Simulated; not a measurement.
**YTe: energy landscapes**

Aim: for YTe, map the energy as every Te atom is pushed off its site and strain the cell in the xy plane and along z independently.

Method: DFT PBE, scalar-relativistic, plane waves, PAW.

## Step 1: The system as given

It takes space group Fm-3m (No. 225, cubic). The conventional cell has a = 6.095 Å, b = 6.095 Å, c = 6.095 Å, α = 90.00°, β = 90.00°, γ = 90.00°. Around Y (site symmetry m-3m) lie 6 Te at 3.05 Å. Te (site symmetry m-3m) has 6 Y at 3.05 Å as nearest neighbours.

As a file:

```cif
data_structure
_symmetry_space_group_name_H-M 'P 1'
_symmetry_Int_Tables_number 1
_cell_length_a 4.3098
_cell_length_b 4.3098
_cell_length_c 4.3098
_cell_angle_alpha 60.000
_cell_angle_beta 60.000
_cell_angle_gamma 60.000
_cell_volume 56.61
loop_
_atom_site_label
_atom_site_type_symbol
_atom_site_fract_x
_atom_site_fract_y
_atom_site_fract_z
_atom_site_occupancy
Y1 Y 0.00000 0.00000 0.00000 1
Te1 Te 0.50000 0.50000 0.50000 1
```

The cell is taken as given, not relaxed at this level.

## Step 2: The undisturbed cell

File input.yaml:

```yaml
crystal:
  lattice:
    - [0.0, 3.0475, 3.0475]
    - [3.0475, 0.0, 3.0475]
    - [3.0475, 3.0475, 0.0]
  atoms:
    - { symbol: "Y", position: [0.0, 0.0, 0.0] }
    - { symbol: Te, position: [0.5, 0.5, 0.5] }
basis:
  ecutwfc: 420
kpoints:
  mp_grid: { grid: [14, 14, 14] }
hamiltonian:
  xc: pbe
scf:
  occupations: { method: gaussian, width: 0.15 }
output:
  forces: true
  stress: true
  eigenvalues: true
```

Started as:

```console
> dft run input.yaml --threads 1 --pin off --max-ram 1228MiB --backend cpu --events-out ev --progress --plain --runs-dir out
```

Log, cut to the lines that bear on the results:

```text
Warning: RAYON_NUM_THREADS=1 ignored (pool sized by the plan → 1); use --threads N
[...]
Pseudopotentials: kind: paw
Pseudopotential: Y, paw, valence charge 11, recommended cutoff 420 eV (normal), Y.paw
Pseudopotential: Te, paw, valence charge 16, recommended cutoff 420 eV (normal), Te.paw
Functional definition: PBE
[...]
Crystal: 2 atoms, lattice volume = 56.606 Å³
Basis set: ecut = 420 eV, 1067 PW (Γ), exchange–correlation on 60×60×60 points (8 copies of the dense FFT grid, shifted against one another)
Bands: 18, of which v1, the nominal top of the filled ones, is band 14 counted from 1 (13 counted from 0)
Symmetry: 48 space group operations
Space group: Fm-3m (ITA 225), of the structure as read, at distance tolerance 3.8e-5 Å
k-points: 104 of 2744
[...]
SCF iter   1: F=—  HF=-10831.259790 eV  |F-HF|=—  |Δ(HF+E_count)|=         —  Δρ=1.07e-3  dr2=8.53e-4  ethr=1.77e-3  ⟨swp⟩=6.0  Hψ=20971  notcnv=0
[...]
SCF iter   6: F=-10831.258789 eV  HF=-10831.258789 eV  |F-HF|=8.71e-9  |Δ(HF+E_count)|=   1.56e-7  Δρ=5.81e-6  dr2=1.28e-8  ethr=3.70e-10  ⟨swp⟩=8.9  Hψ=10946  notcnv=0
[...]
SCF converged after 6 iterations
Free energy (F): -10831.258789 eV
[...]
E sigma→0 (E₀):  -10831.251730 eV
Entropy (-TS):   -0.014119 eV (-7.060 meV/atom)
Fermi energy:    12.362595 eV
[...]
--- Forces (eV/Å), atoms counted from 1 ---
  atom   1  Y     -0.00000000     0.00000000     0.00000000
  atom   2  Te     0.00000000    -0.00000000     0.00000000
[...]
--- Stress (GPa, compression-positive) ---
        2.442661       0.000000       0.000000
        0.000000       2.442661       0.000000
        0.000000      -0.000000       2.442661
  P = ⅓ Tr σ = 2.4427 GPa (24.427 kbar)
--- Band table (eV; the first three rows and the last of 104) ---
  k-point 0: bands = ["-31.4266", "-25.5306", "-25.5306", "-25.5029", "-25.5029", "-25.5029", "-11.4273", "-11.4273", "-11.4273", "-0.9174", "10.1297", "10.1297", "10.1297", "12.0886", "12.0886", "12.0886", "12.6927", "12.6927", "13.8633", "17.5895", "22.7949", "22.7949"]
[...]
```

Run time: 7.5 s. Hardware: 1 thread of an Arm CPU, shared host; peak memory 0.4 GiB.

The reference gives a free energy of -10831.2588 eV, pressure 2.44 GPa, largest force 0.000 eV/Å and gap on the mesh none (metal).

## Step 3: Next: a sublattice displacement scan

Every Te atom is moved by x along the Cartesian unit vector (0.000, -0.707, -0.707); the cell and all other atoms stay fixed. Forces below are components along that vector, summed over the moved atoms.

## Step 4: Point x = -0.200 Å

Changes to input.yaml since step 2:

```diff
@@ -7,3 +7,3 @@
     - { symbol: "Y", position: [0.0, 0.0, 0.0] }
-    - { symbol: Te, position: [0.5, 0.5, 0.5] }
+    - { symbol: Te, position: [0.5464056952, 0.5, 0.5] }
 basis:
```

Started as:

```console
> dft run input.yaml --threads 1 --pin off --max-ram 1228MiB --backend cpu --events-out ev --progress --plain --runs-dir out
```

Log, cut to the lines that bear on the results:

```text
Warning: RAYON_NUM_THREADS=1 ignored (pool sized by the plan → 1); use --threads N
[...]
Pseudopotentials: kind: paw
Pseudopotential: Y, paw, valence charge 11, recommended cutoff 420 eV (normal), Y.paw
Pseudopotential: Te, paw, valence charge 16, recommended cutoff 420 eV (normal), Te.paw
Functional definition: PBE
[...]
Crystal: 2 atoms, lattice volume = 56.606 Å³
Basis set: ecut = 420 eV, 1067 PW (Γ), exchange–correlation on 60×60×60 points (8 copies of the dense FFT grid, shifted against one another)
Bands: 18, of which v1, the nominal top of the filled ones, is band 14 counted from 1 (13 counted from 0)
Symmetry: 4 space group operations
Space group: Imm2 (ITA 44), of the structure as read, at distance tolerance 3.8e-5 Å
k-points: 428 of 2744 (time reversal used)
[...]
SCF iter   1: F=—  HF=-10831.137929 eV  |F-HF|=—  |Δ(HF+E_count)|=         —  Δρ=1.15e-3  dr2=1.04e-3  ethr=1.77e-3  ⟨swp⟩=5.5  Hψ=37368  notcnv=0
[...]
SCF iter   7: F=-10831.136789 eV  HF=-10831.136789 eV  |F-HF|=2.54e-8  |Δ(HF+E_count)|=   4.99e-8  Δρ=6.98e-6  dr2=1.69e-8  ethr=3.67e-10  ⟨swp⟩=4.0  Hψ=24450  notcnv=0
[...]
SCF converged after 7 iterations
Free energy (F): -10831.136789 eV
[...]
E sigma→0 (E₀):  -10831.129577 eV
Entropy (-TS):   -0.014424 eV (-7.212 meV/atom)
Fermi energy:    12.336704 eV
[...]
--- Forces (eV/Å), atoms counted from 1 ---
  atom   1  Y      0.00000000     0.86885592     0.86885592
  atom   2  Te     0.00000000    -0.86887157    -0.86887157
[...]
--- Stress (GPa, compression-positive) ---
        2.160072       0.000000      -0.000000
        0.000000       4.252844      -0.494781
       -0.000000      -0.494781       4.252844
  P = ⅓ Tr σ = 3.5553 GPa (35.553 kbar)
--- Band table (eV; the first three rows and the last of 428) ---
  k-point 0: bands = ["-31.3992", "-25.5373", "-25.5365", "-25.5094", "-25.5082", "-25.5079", "-11.4159", "-11.4088", "-11.4004", "-0.9201", "9.9436", "9.9574", "9.9731", "12.0803", "12.2595", "12.3119", "12.8124", "12.9357"]
[...]
```

Run time: 47 s. Hardware: 1 thread of an Arm CPU, shared host; peak memory 0.68 GiB.

## Step 5: Point x = 0.150 Å

Changes to input.yaml since step 4:

```diff
@@ -7,3 +7,3 @@
     - { symbol: "Y", position: [0.0, 0.0, 0.0] }
-    - { symbol: Te, position: [0.5464056952, 0.5, 0.5] }
+    - { symbol: Te, position: [0.4651957286, 0.5, 0.5] }
 basis:
```

Started as:

```console
> dft run input.yaml --threads 1 --pin off --max-ram 1228MiB --backend cpu --events-out ev --progress --plain --runs-dir out
```

Log, cut to the lines that bear on the results:

```text
Warning: RAYON_NUM_THREADS=1 ignored (pool sized by the plan → 1); use --threads N
[...]
Pseudopotentials: kind: paw
Pseudopotential: Y, paw, valence charge 11, recommended cutoff 420 eV (normal), Y.paw
Pseudopotential: Te, paw, valence charge 16, recommended cutoff 420 eV (normal), Te.paw
Functional definition: PBE
[...]
Crystal: 2 atoms, lattice volume = 56.606 Å³
Basis set: ecut = 420 eV, 1067 PW (Γ), exchange–correlation on 60×60×60 points (8 copies of the dense FFT grid, shifted against one another)
Bands: 18, of which v1, the nominal top of the filled ones, is band 14 counted from 1 (13 counted from 0)
Symmetry: 4 space group operations
Space group: Imm2 (ITA 44), of the structure as read, at distance tolerance 3.8e-5 Å
k-points: 428 of 2744 (time reversal used)
[...]
SCF iter   1: F=—  HF=-10831.191517 eV  |F-HF|=—  |Δ(HF+E_count)|=         —  Δρ=1.13e-3  dr2=1.02e-3  ethr=1.77e-3  ⟨swp⟩=5.4  Hψ=37328  notcnv=0
[...]
SCF iter   7: F=-10831.190381 eV  HF=-10831.190381 eV  |F-HF|=2.46e-8  |Δ(HF+E_count)|=   5.99e-8  Δρ=6.87e-6  dr2=1.61e-8  ethr=3.70e-10  ⟨swp⟩=5.3  Hψ=30961  notcnv=0
[...]
SCF converged after 7 iterations
Free energy (F): -10831.190381 eV
[...]
E sigma→0 (E₀):  -10831.183198 eV
Entropy (-TS):   -0.014367 eV (-7.183 meV/atom)
Fermi energy:    12.347284 eV
[...]
--- Forces (eV/Å), atoms counted from 1 ---
  atom   1  Y      0.00000000    -0.64758065    -0.64758065
  atom   2  Te     0.00000000     0.64759343     0.64759343
[...]
--- Stress (GPa, compression-positive) ---
        2.288009       0.000000      -0.000000
        0.000000       3.462848      -0.271621
       -0.000000      -0.271621       3.462848
  P = ⅓ Tr σ = 3.0712 GPa (30.712 kbar)
--- Band table (eV; the first three rows and the last of 428) ---
  k-point 0: bands = ["-31.4107", "-25.5342", "-25.5338", "-25.5064", "-25.5056", "-25.5055", "-11.4205", "-11.4163", "-11.4119", "-0.9189", "10.0200", "10.0286", "10.0370", "12.0841", "12.1940", "12.2189", "12.7564", "12.8339"]
[...]
```

Wall time 42 s (1 thread of an Arm CPU, shared host); peak memory 0.68 GiB.

## Step 6: At x = -0.100 Å

Changes to input.yaml since step 5:

```diff
@@ -7,3 +7,3 @@
     - { symbol: "Y", position: [0.0, 0.0, 0.0] }
-    - { symbol: Te, position: [0.4651957286, 0.5, 0.5] }
+    - { symbol: Te, position: [0.5232028476, 0.5, 0.5] }
 basis:
```

Started as:

```console
> dft run input.yaml --threads 1 --pin off --max-ram 1228MiB --backend cpu --events-out ev --progress --plain --runs-dir out
```

Log, cut to the lines that bear on the results:

```text
Warning: RAYON_NUM_THREADS=1 ignored (pool sized by the plan → 1); use --threads N
[...]
Pseudopotentials: kind: paw
Pseudopotential: Y, paw, valence charge 11, recommended cutoff 420 eV (normal), Y.paw
Pseudopotential: Te, paw, valence charge 16, recommended cutoff 420 eV (normal), Te.paw
Functional definition: PBE
[...]
Crystal: 2 atoms, lattice volume = 56.606 Å³
Basis set: ecut = 420 eV, 1067 PW (Γ), exchange–correlation on 60×60×60 points (8 copies of the dense FFT grid, shifted against one another)
Bands: 18, of which v1, the nominal top of the filled ones, is band 14 counted from 1 (13 counted from 0)
Symmetry: 4 space group operations
Space group: Imm2 (ITA 44), of the structure as read, at distance tolerance 3.8e-5 Å
k-points: 428 of 2744 (time reversal used)
[...]
SCF iter   1: F=—  HF=-10831.229593 eV  |F-HF|=—  |Δ(HF+E_count)|=         —  Δρ=1.13e-3  dr2=1.01e-3  ethr=1.77e-3  ⟨swp⟩=5.5  Hψ=37300  notcnv=0
[...]
SCF iter   7: F=-10831.228455 eV  HF=-10831.228455 eV  |F-HF|=2.27e-8  |Δ(HF+E_count)|=   6.77e-8  Δρ=6.58e-6  dr2=1.46e-8  ethr=3.70e-10  ⟨swp⟩=5.3  Hψ=30659  notcnv=0
[...]
SCF converged after 7 iterations
Free energy (F): -10831.228455 eV
[...]
E sigma→0 (E₀):  -10831.221321 eV
Entropy (-TS):   -0.014269 eV (-7.134 meV/atom)
Fermi energy:    12.355518 eV
[...]
--- Forces (eV/Å), atoms counted from 1 ---
  atom   1  Y      0.00000000     0.42976379     0.42976379
  atom   2  Te     0.00000000    -0.42977195    -0.42977195
[...]
--- Stress (GPa, compression-positive) ---
        2.375505       0.000000      -0.000000
        0.000000       2.896753      -0.118108
       -0.000000      -0.118108       2.896753
  P = ⅓ Tr σ = 2.7230 GPa (27.230 kbar)
--- Band table (eV; the first three rows and the last of 428) ---
  k-point 0: bands = ["-31.4194", "-25.5321", "-25.5320", "-25.5044", "-25.5040", "-25.5040", "-11.4242", "-11.4222", "-11.4204", "-0.9180", "10.0791", "10.0832", "10.0868", "12.0866", "12.1387", "12.1482", "12.7198", "12.7570"]
[...]
```

It took 42 s on 1 thread of an Arm CPU, shared host; peak memory 0.68 GiB.

## Step 7: All points together

All points in order; energies are free energies above the reference cell:

| x (Å) | ΔE (meV/cell) | force on the moved atoms (eV/Å) | pressure (GPa) |
| --- | --- | --- | --- |
| -0.200 | 122.0 | 1.229 | 3.6 |
| -0.100 | 30.3 | 0.608 | 2.7 |
| 0.000 | 0.0 | 0.000 | 2.4 |
| 0.150 | 68.4 | -0.916 | 3.1 |

## Step 8: The scan: a two-dimensional strain map

The cell is strained by p along both x and y and by q along z, with fractional coordinates fixed.

## Step 9: Point p = -0.080, q = -0.080

File input.yaml:

```yaml
crystal:
  lattice:
    - [0.0, 2.8037, 2.8037]
    - [2.8037, 0.0, 2.8037]
    - [2.8037, 2.8037, 0.0]
  atoms:
    - { symbol: "Y", position: [0.0, 0.0, 0.0] }
    - { symbol: Te, position: [0.5, 0.5, 0.5] }
basis:
  ecutwfc: 420
kpoints:
  mp_grid: { grid: [14, 14, 14] }
hamiltonian:
  xc: pbe
scf:
  occupations: { method: gaussian, width: 0.15 }
output:
  forces: true
  stress: true
  eigenvalues: true
```

Started as:

```console
> dft run input.yaml --threads 1 --pin off --max-ram 1228MiB --backend cpu --events-out ev --progress --plain --runs-dir out
```

Log, cut to the lines that bear on the results:

```text
Warning: RAYON_NUM_THREADS=1 ignored (pool sized by the plan → 1); use --threads N
[...]
Pseudopotentials: kind: paw
Pseudopotential: Y, paw, valence charge 11, recommended cutoff 420 eV (normal), Y.paw
Pseudopotential: Te, paw, valence charge 16, recommended cutoff 420 eV (normal), Te.paw
Functional definition: PBE
[...]
Crystal: 2 atoms, lattice volume = 44.078 Å³
Basis set: ecut = 420 eV, 869 PW (Γ), exchange–correlation on 54×54×54 points (8 copies of the dense FFT grid, shifted against one another)
Bands: 18, of which v1, the nominal top of the filled ones, is band 14 counted from 1 (13 counted from 0)
Symmetry: 48 space group operations
Space group: Fm-3m (ITA 225), of the structure as read, at distance tolerance 3.5e-5 Å
k-points: 104 of 2744
[...]
SCF iter   1: F=—  HF=-10830.112163 eV  |F-HF|=—  |Δ(HF+E_count)|=         —  Δρ=1.97e-3  dr2=2.62e-3  ethr=1.77e-3  ⟨swp⟩=5.3  Hψ=9257  notcnv=0
[...]
SCF iter   6: F=-10830.110074 eV  HF=-10830.110074 eV  |F-HF|=5.66e-9  |Δ(HF+E_count)|=   1.14e-8  Δρ=7.19e-6  dr2=1.23e-8  ethr=3.70e-10  ⟨swp⟩=6.8  Hψ=8280  notcnv=0
[...]
SCF converged after 6 iterations
Free energy (F): -10830.110074 eV
[...]
E sigma→0 (E₀):  -10830.104174 eV
Entropy (-TS):   -0.011801 eV (-5.901 meV/atom)
Fermi energy:    16.171674 eV
[...]
--- Forces (eV/Å), atoms counted from 1 ---
  atom   1  Y     -0.00000000     0.00000000     0.00000000
  atom   2  Te     0.00000000    -0.00000000     0.00000000
[...]
--- Stress (GPa, compression-positive) ---
       32.771952       0.000000       0.000000
        0.000000      32.771952      -0.000000
        0.000000       0.000000      32.771952
  P = ⅓ Tr σ = 32.7720 GPa (327.720 kbar)
--- Band table (eV; the first three rows and the last of 104) ---
  k-point 0: bands = ["-26.7817", "-21.8364", "-21.8364", "-21.7842", "-21.7842", "-21.7842", "-6.8863", "-6.8863", "-6.8863", "2.0127", "14.4307", "14.4307", "14.4307", "15.6918", "15.6918", "15.6918", "16.6705", "16.6705"]
[...]
```

Run time: 4.8 s. Hardware: 1 thread of an Arm CPU, shared host; peak memory 0.36 GiB.

(Part 1 of 2 ends here.)
